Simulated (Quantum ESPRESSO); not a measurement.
Si:

```xyz
2
Lattice="-2.3714 2.3714 1.3293 2.3714 -2.3714 1.3293 2.3714 2.3714 -1.3293" Properties=species:S:1:pos:R:3 pbc="T T T"
Si    0.0000    0.0000    1.3293
Si    2.3714    0.0000    0.6646
```

This isn't the form of Si at room conditions, which is diamond.

| Quantity | Value |
| --- | --- |
| Program | Quantum ESPRESSO 7.5 |
| Task | relaxation of cell and atoms |
| Functional | PBE |
| Dispersion | rVV10 |
| Potentials or basis | PseudoDojo 0.4.1 SR PBE standard |
| Cutoff | 490 eV |
| Density cutoff | 1959 eV |
| k mesh | 11 × 11 × 11 |
| Occupations | fermi-dirac, width 0.05 eV |
| Spin | no spin polarisation |

At the start: pressure 2.4 GPa; volume 14.95 Å³/atom.

Problem. Where does the relaxation end?

Solution. Over 9 steps the energy falls by 6.1 meV/atom and the volume is 15.21 Å³/atom (+1.7 %); space group I4_1/amd (No. 141, to 0.05 Å).

The path:
| step | energy change (eV) | largest force (eV/Å) | pressure (GPa) | volume (Å³) |
| --- | --- | --- | --- | --- |
| 1 | 0.0000 | 0.0000 | 2.39 | 29.90 |
| 2 | -0.0022 | 0.0000 | 1.79 | 30.04 |
| 3 | -0.0057 | 0.0000 | -0.08 | 30.52 |
| 4 | -0.0058 | 0.0000 | -0.23 | 30.56 |
| 5 | -0.0073 | 0.0000 | -0.83 | 30.73 |
| 6 | -0.0110 | 0.0000 | 1.04 | 30.16 |
| 7 | -0.0118 | 0.0000 | 0.24 | 30.35 |
| 8 | -0.0121 | 0.0000 | -0.32 | 30.52 |
| 9 | -0.0122 | 0.0000 | 0.01 | 30.42 |

Final structure:
```cif
data_structure
_symmetry_space_group_name_H-M 'P 1'
_symmetry_Int_Tables_number 1
_cell_length_a 3.6588
_cell_length_b 3.6588
_cell_length_c 3.6588
_cell_angle_alpha 97.260
_cell_angle_beta 97.260
_cell_angle_gamma 138.354
_cell_volume 30.42
loop_
_atom_site_label
_atom_site_type_symbol
_atom_site_fract_x
_atom_site_fract_y
_atom_site_fract_z
_atom_site_occupancy
Si1 Si 0.50000 0.50000 0.00000 1
Si2 Si 0.25000 0.75000 0.50000 1
```

Caveat: rVV10's parameter b was fitted to another functional; pairwise dispersion overbinds metals, which lowers pressure and volume.

Cost: the Quantum ESPRESSO run behind this (2 atoms in its input) needed 2 min of wall time on one thread of Arm Neoverse V2. The host was shared with other jobs, which can slow a run.
